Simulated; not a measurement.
# Ir: biaxial against axial strain

The task, for Ir: map the energy over biaxial and axial strain.

Computed with an electronic-structure code (DFT PBEsol, scalar-relativistic, plane waves, PAW, unless a step's input says otherwise).

1 further run of the same task is left out (set aside as unsound or not needed).

### Step 1. Starting point

The structure is cubic, space group Fm-3m (No. 225). Conventional cell: a = 3.839 Å, b = 3.839 Å, c = 3.839 Å, α = 90.00°, β = 90.00°, γ = 90.00°. Ir (site symmetry m-3m) has 12 Ir at 2.71 Å as nearest neighbours.

Structure file:

```xyz
1
Lattice="0.0000 1.9197 1.9197 1.9197 0.0000 1.9197 1.9197 1.9197 0.0000" Properties=species:S:1:pos:R:3 pbc="T T T"
Ir    0.0000    0.0000    0.0000
```

The cell is taken as given, not relaxed at this level.

### Step 2. The undisturbed cell

input.yaml reads:

```yaml
crystal:
  lattice:
    - [0.0, 1.9197, 1.9197]
    - [1.9197, 0.0, 1.9197]
    - [1.9197, 1.9197, 0.0]
  atoms:
    - { symbol: Ir, position: [0.0, 0.0, 0.0] }
basis:
  ecutwfc: 420
kpoints:
  mp_grid: { grid: [22, 22, 22] }
hamiltonian:
  xc: pbesol
scf:
  occupations: { method: gaussian, width: 0.15 }
output:
  forces: true
  stress: true
  eigenvalues: true
```

The log of the run, cut to the lines that bear on the results:

```text
Warning: RAYON_NUM_THREADS=1 ignored (pool sized by the plan → 1); use --threads N
[...]
Pseudopotentials: kind: paw
Pseudopotential: Ir, paw, valence charge 17, recommended cutoff 420 eV (normal), Ir.paw
Functional definition: PBEsol
[...]
Crystal: 1 atoms, lattice volume = 14.149 Å³
Basis set: ecut = 420 eV, 283 PW (Γ), exchange–correlation on 40×40×40 points (8 copies of the dense FFT grid, shifted against one another)
Bands: 13, of which v1, the nominal top of the filled ones, is band 9 counted from 1 (8 counted from 0)
Symmetry: 48 space group operations
Space group: Fm-3m (ITA 225), of the structure as read, at distance tolerance 2.4e-5 Å
k-points: 328 of 10648
[...]
SCF iter   1: F=—  HF=-11799.036350 eV  |F-HF|=—  |Δ(HF+E_count)|=         —  Δρ=5.75e-3  dr2=2.09e-3  ethr=1.77e-3  ⟨swp⟩=5.0  Hψ=20630  notcnv=0
[...]
SCF iter   6: F=-11799.036097 eV  HF=-11799.036097 eV  |F-HF|=1.51e-10  |Δ(HF+E_count)|=   2.77e-9  Δρ=1.38e-6  dr2=2.19e-10  ethr=4.85e-11  ⟨swp⟩=2.7  Hψ=14028  notcnv=0
[...]
SCF converged after 6 iterations
Free energy (F): -11799.036097 eV
[...]
E sigma→0 (E₀):  -11799.030023 eV
Entropy (-TS):   -0.012148 eV (-12.148 meV/atom)
Fermi energy:    25.620434 eV
[...]
--- Forces (eV/Å), atoms counted from 1 ---
  atom   1  Ir    -0.00000000     0.00000000     0.00000000
[...]
--- Stress (GPa, compression-positive) ---
       -2.582289      -0.000000      -0.000000
        0.000000      -2.582289      -0.000000
       -0.000000       0.000000      -2.582289
  P = ⅓ Tr σ = -2.5823 GPa (-25.823 kbar)
--- Band table (eV; the first three rows and the last of 328) ---
  k-point 0: bands = ["-67.2499", "-23.6982", "-23.6982", "-23.6982", "14.4687", "21.7447", "21.7447", "21.7447", "24.4612", "24.4612", "39.2177", "44.7166", "44.7166"]
[...]
```

Run time: 2.9 s. Hardware: 1 thread of an x86-64 CPU, shared host; peak memory 0.4 GiB.

The reference gives a free energy of -11799.0361 eV, pressure -2.58 GPa, largest force 0.000 eV/Å and gap on the mesh none (metal).

### Step 3. The scan: biaxial against axial strain

The cell is strained by p along both x and y and by q along z, with fractional coordinates fixed.

### Step 4. Point p = -0.080, q = -0.080

input.yaml: that of step 2 with these lines changed.

```diff
@@ -2,5 +2,5 @@
   lattice:
-    - [0.0, 1.9197, 1.9197]
-    - [1.9197, 0.0, 1.9197]
-    - [1.9197, 1.9197, 0.0]
+    - [0.0, 1.766124, 1.766124]
+    - [1.766124, 0.0, 1.766124]
+    - [1.766124, 1.766124, 0.0]
   atoms:
```

The log of the run, cut to the lines that bear on the results:

```text
Warning: RAYON_NUM_THREADS=1 ignored (pool sized by the plan → 1); use --threads N
[...]
[... 3 set-up lines as earlier in the session ...]
[...]
Crystal: 1 atoms, lattice volume = 11.018 Å³
Basis set: ecut = 420 eV, 181 PW (Γ), exchange–correlation on 36×36×36 points (8 copies of the dense FFT grid, shifted against one another)
Bands: 13, of which v1, the nominal top of the filled ones, is band 9 counted from 1 (8 counted from 0)
[... 1 set-up line as earlier in the session ...]
Space group: Fm-3m (ITA 225), of the structure as read, at distance tolerance 2.2e-5 Å
k-points: 328 of 10648
[...]
SCF iter   1: F=—  HF=-11797.761519 eV  |F-HF|=—  |Δ(HF+E_count)|=         —  Δρ=1.10e-2  dr2=4.98e-3  ethr=1.77e-3  ⟨swp⟩=5.0  Hψ=21466  notcnv=0
[...]
SCF iter   6: F=-11797.757332 eV  HF=-11797.757332 eV  |F-HF|=1.82e-11  |Δ(HF+E_count)|=   2.08e-9  Δρ=7.37e-7  dr2=4.11e-11  ethr=3.93e-11  ⟨swp⟩=3.2  Hψ=14317  notcnv=0
[...]
SCF converged after 6 iterations
Free energy (F): -11797.757332 eV
[...]
E sigma→0 (E₀):  -11797.753352 eV
Entropy (-TS):   -0.007959 eV (-7.959 meV/atom)
Fermi energy:    34.766432 eV
[...]
--- Forces (eV/Å), atoms counted from 1 ---
  atom   1  Ir     0.00000000     0.00000000    -0.00000000
[...]
--- Stress (GPa, compression-positive) ---
      171.173270       0.000000       0.000000
        0.000000     171.173270       0.000000
        0.000000      -0.000000     171.173270
  P = ⅓ Tr σ = 171.1733 GPa (1711.733 kbar)
--- Band table (eV; the first three rows and the last of 328) ---
  k-point 0: bands = ["-59.0059", "-15.0624", "-15.0624", "-15.0624", "20.8061", "29.1081", "29.1081", "29.1081", "33.0994", "33.0994", "47.2595", "54.2551", "54.2551"]
[...]
```

Run time: 2.6 s. Hardware: 1 thread of an x86-64 CPU, shared host; peak memory 0.38 GiB.

### Step 5. p = -0.080, q = 0.000

input.yaml: that of step 4 with these lines changed.

```diff
@@ -2,4 +2,4 @@
   lattice:
-    - [0.0, 1.766124, 1.766124]
-    - [1.766124, 0.0, 1.766124]
+    - [0.0, 1.766124, 1.9197]
+    - [1.766124, 0.0, 1.9197]
     - [1.766124, 1.766124, 0.0]
```

The log of the run, cut to the lines that bear on the results:

```text
Warning: RAYON_NUM_THREADS=1 ignored (pool sized by the plan → 1); use --threads N
[...]
[... 3 set-up lines as earlier in the session ...]
[...]
Crystal: 1 atoms, lattice volume = 11.976 Å³
Basis set: ecut = 420 eV, 239 PW (Γ), exchange–correlation on 36×36×36 points (8 copies of the dense FFT grid, shifted against one another)
Bands: 13, of which v1, the nominal top of the filled ones, is band 9 counted from 1 (8 counted from 0)
Symmetry: 16 space group operations
Space group: I4/mmm (ITA 139), of the structure as read, at distance tolerance 2.3e-5 Å
k-points: 834 of 10648
[...]
SCF iter   1: F=—  HF=-11798.423269 eV  |F-HF|=—  |Δ(HF+E_count)|=         —  Δρ=6.66e-3  dr2=1.93e-3  ethr=1.77e-3  ⟨swp⟩=5.0  Hψ=54103  notcnv=0
[...]
SCF iter   6: F=-11798.421807 eV  HF=-11798.421807 eV  |F-HF|=5.46e-12  |Δ(HF+E_count)|=  9.28e-10  Δρ=6.13e-7  dr2=1.31e-11  ethr=1.95e-11  ⟨swp⟩=2.9  Hψ=35942  notcnv=0
[...]
SCF converged after 6 iterations
Free energy (F): -11798.421807 eV
[...]
E sigma→0 (E₀):  -11798.417339 eV
Entropy (-TS):   -0.008937 eV (-8.937 meV/atom)
Fermi energy:    31.452880 eV
[...]
--- Forces (eV/Å), atoms counted from 1 ---
  atom   1  Ir     0.00000000     0.00000000    -0.00000000
[...]
--- Stress (GPa, compression-positive) ---
      111.330485       0.000000       0.000000
        0.000000     111.330485      -0.000000
       -0.000000      -0.000000      60.079744
  P = ⅓ Tr σ = 94.2469 GPa (942.469 kbar)
--- Band table (eV; the first three rows and the last of 834) ---
  k-point 0: bands = ["-61.9350", "-18.2277", "-18.1258", "-18.1258", "18.4836", "25.5957", "27.0195", "27.0195", "28.9554", "30.9304", "44.5543", "48.8969", "52.0155"]
[...]
```

Wall time 6.6 s (1 thread of an x86-64 CPU, shared host); peak memory 0.46 GiB.

### Step 6. At p = -0.080, q = 0.080

input.yaml: that of step 5 with these lines changed.

```diff
@@ -2,4 +2,4 @@
   lattice:
-    - [0.0, 1.766124, 1.9197]
-    - [1.766124, 0.0, 1.9197]
+    - [0.0, 1.766124, 2.073276]
+    - [1.766124, 0.0, 2.073276]
     - [1.766124, 1.766124, 0.0]
```

The log of the run, cut to the lines that bear on the results:

```text
Warning: RAYON_NUM_THREADS=1 ignored (pool sized by the plan → 1); use --threads N
[...]
[... 3 set-up lines as earlier in the session ...]
[...]
Crystal: 1 atoms, lattice volume = 12.934 Å³
Basis set: ecut = 420 eV, 263 PW (Γ), exchange–correlation on 40×40×36 points (8 copies of the dense FFT grid, shifted against one another)
Bands: 13, of which v1, the nominal top of the filled ones, is band 9 counted from 1 (8 counted from 0)
[... 2 set-up lines as earlier in the session ...]
k-points: 834 of 10648
[...]
SCF iter   1: F=—  HF=-11798.571025 eV  |F-HF|=—  |Δ(HF+E_count)|=         —  Δρ=6.45e-3  dr2=2.28e-3  ethr=1.77e-3  ⟨swp⟩=5.0  Hψ=52768  notcnv=0
[...]
SCF iter   6: F=-11798.570101 eV  HF=-11798.570101 eV  |F-HF|=3.64e-12  |Δ(HF+E_count)|=  2.15e-10  Δρ=7.56e-7  dr2=2.53e-11  ethr=2.85e-11  ⟨swp⟩=2.5  Hψ=34687  notcnv=0
[...]
SCF converged after 6 iterations
Free energy (F): -11798.570101 eV
[...]
E sigma→0 (E₀):  -11798.565064 eV
Entropy (-TS):   -0.010074 eV (-10.074 meV/atom)
Fermi energy:    28.655405 eV
[...]
--- Forces (eV/Å), atoms counted from 1 ---
  atom   1  Ir    -0.00000000     0.00000000     0.00000000
[...]
--- Stress (GPa, compression-positive) ---
       72.871483       0.000000       0.000000
        0.000000      72.871483       0.000000
        0.000000       0.000000      -3.369434
  P = ⅓ Tr σ = 47.4578 GPa (474.578 kbar)
--- Band table (eV; the first three rows and the last of 834) ---
  k-point 0: bands = ["-64.4468", "-20.8947", "-20.7250", "-20.7250", "16.5473", "22.6685", "25.2807", "25.2807", "25.4543", "28.9030", "42.4054", "44.7657", "49.8706"]
[...]
```

Wall time 7.3 s (1 thread of an x86-64 CPU, shared host); peak memory 0.47 GiB.

### Step 7. Point p = 0.000, q = -0.080

input.yaml: that of step 6 with these lines changed.

```diff
@@ -2,5 +2,5 @@
   lattice:
-    - [0.0, 1.766124, 2.073276]
-    - [1.766124, 0.0, 2.073276]
-    - [1.766124, 1.766124, 0.0]
+    - [0.0, 1.9197, 1.766124]
+    - [1.9197, 0.0, 1.766124]
+    - [1.9197, 1.9197, 0.0]
   atoms:
```

The log of the run, cut to the lines that bear on the results:

```text
[...]
SCF converged after 6 iterations
Free energy (F): -11798.844535 eV
[...]
E sigma→0 (E₀):  -11798.839266 eV
Entropy (-TS):   -0.010539 eV (-10.539 meV/atom)
Fermi energy:    28.413992 eV
[...]
--- Forces (eV/Å), atoms counted from 1 ---
  atom   1  Ir     0.00000000     0.00000000     0.00000000
[...]
--- Stress (GPa, compression-positive) ---
       25.377961       0.000000       0.000000
        0.000000      25.377961       0.000000
        0.000000       0.000000      61.823969
  P = ⅓ Tr σ = 37.5266 GPa (375.266 kbar)
--- Band table (eV; the first three rows and the last of 834) ---
  k-point 0: bands = ["-64.6773", "-21.0577", "-21.0577", "-20.9800", "16.3775", "23.7148", "23.7148", "24.8481", "26.3003", "27.8187", "41.8745", "46.7420", "46.7420"]
[...]
```

It took 12 s on 1 thread of an x86-64 CPU, shared host; peak memory 0.46 GiB.

### Step 8. Point p = 0.000, q = 0.080

input.yaml: that of step 7 with these lines changed.

```diff
@@ -2,4 +2,4 @@
   lattice:
-    - [0.0, 1.9197, 1.766124]
-    - [1.9197, 0.0, 1.766124]
+    - [0.0, 1.9197, 2.073276]
+    - [1.9197, 0.0, 2.073276]
     - [1.9197, 1.9197, 0.0]
```

The log of the run, cut to the lines that bear on the results:

```text
[...]
SCF converged after 6 iterations
Free energy (F): -11798.870506 eV
[...]
E sigma→0 (E₀):  -11798.863956 eV
Entropy (-TS):   -0.013100 eV (-13.100 meV/atom)
Fermi energy:    23.213531 eV
[...]
--- Forces (eV/Å), atoms counted from 1 ---
  atom   1  Ir     0.00000000     0.00000000    -0.00000000
[...]
--- Stress (GPa, compression-positive) ---
      -17.107657       0.000000       0.000000
        0.000000     -17.107657       0.000000
        0.000000       0.000000     -40.464163
  P = ⅓ Tr σ = -24.8932 GPa (-248.932 kbar)
--- Band table (eV; the first three rows and the last of 834) ---
  k-point 0: bands = ["-69.4242", "-25.9804", "-25.9175", "-25.9175", "12.8697", "19.1728", "20.1364", "20.1364", "21.5264", "22.7744", "37.1099", "40.7573", "42.8078"]
[...]
```

Wall time 8.8 s (1 thread of an x86-64 CPU, shared host); peak memory 0.49 GiB.

### Step 9. Point p = 0.080, q = -0.080

input.yaml: that of step 8 with these lines changed.

```diff
@@ -2,5 +2,5 @@
   lattice:
-    - [0.0, 1.9197, 2.073276]
-    - [1.9197, 0.0, 2.073276]
-    - [1.9197, 1.9197, 0.0]
+    - [0.0, 2.073276, 1.766124]
+    - [2.073276, 0.0, 1.766124]
+    - [2.073276, 2.073276, 0.0]
   atoms:
```

The log of the run, cut to the lines that bear on the results:

```text
Warning: RAYON_NUM_THREADS=1 ignored (pool sized by the plan → 1); use --threads N
[...]
[... 3 set-up lines as earlier in the session ...]
[...]
Crystal: 1 atoms, lattice volume = 15.183 Å³
Basis set: ecut = 420 eV, 305 PW (Γ), exchange–correlation on 40×40×40 points (8 copies of the dense FFT grid, shifted against one another)
Bands: 13, of which v1, the nominal top of the filled ones, is band 9 counted from 1 (8 counted from 0)
[... 1 set-up line as earlier in the session ...]
Space group: I4/mmm (ITA 139), of the structure as read, at distance tolerance 2.5e-5 Å
k-points: 834 of 10648
[...]
SCF iter   1: F=—  HF=-11798.722611 eV  |F-HF|=—  |Δ(HF+E_count)|=         —  Δρ=9.26e-3  dr2=5.53e-3  ethr=1.77e-3  ⟨swp⟩=5.0  Hψ=52201  notcnv=0
[...]
SCF iter   6: F=-11798.721166 eV  HF=-11798.721166 eV  |F-HF|=6.55e-11  |Δ(HF+E_count)|=   2.43e-8  Δρ=1.21e-6  dr2=1.39e-10  ethr=1.69e-10  ⟨swp⟩=1.7  Hψ=34169  notcnv=0
[...]
SCF converged after 6 iterations
Free energy (F): -11798.721166 eV
[...]
E sigma→0 (E₀):  -11798.713766 eV
Entropy (-TS):   -0.014799 eV (-14.799 meV/atom)
Fermi energy:    23.363218 eV
[...]
--- Forces (eV/Å), atoms counted from 1 ---
  atom   1  Ir    -0.00000000     0.00000000     0.00000000
[...]
--- Stress (GPa, compression-positive) ---
      -33.308091       0.000000       0.000000
        0.000000     -33.308091       0.000000
        0.000000       0.000000       5.759458
  P = ⅓ Tr σ = -20.2856 GPa (-202.856 kbar)
--- Band table (eV; the first three rows and the last of 834) ---
  k-point 0: bands = ["-69.1975", "-25.7527", "-25.7527", "-25.6279", "13.0023", "19.5751", "19.5751", "21.1230", "21.2252", "23.2149", "37.6376", "40.8389", "40.8389"]
[...]
```

It took 7.4 s on 1 thread of an x86-64 CPU, shared host; peak memory 0.49 GiB.

(Part 1 of 2 ends here.)
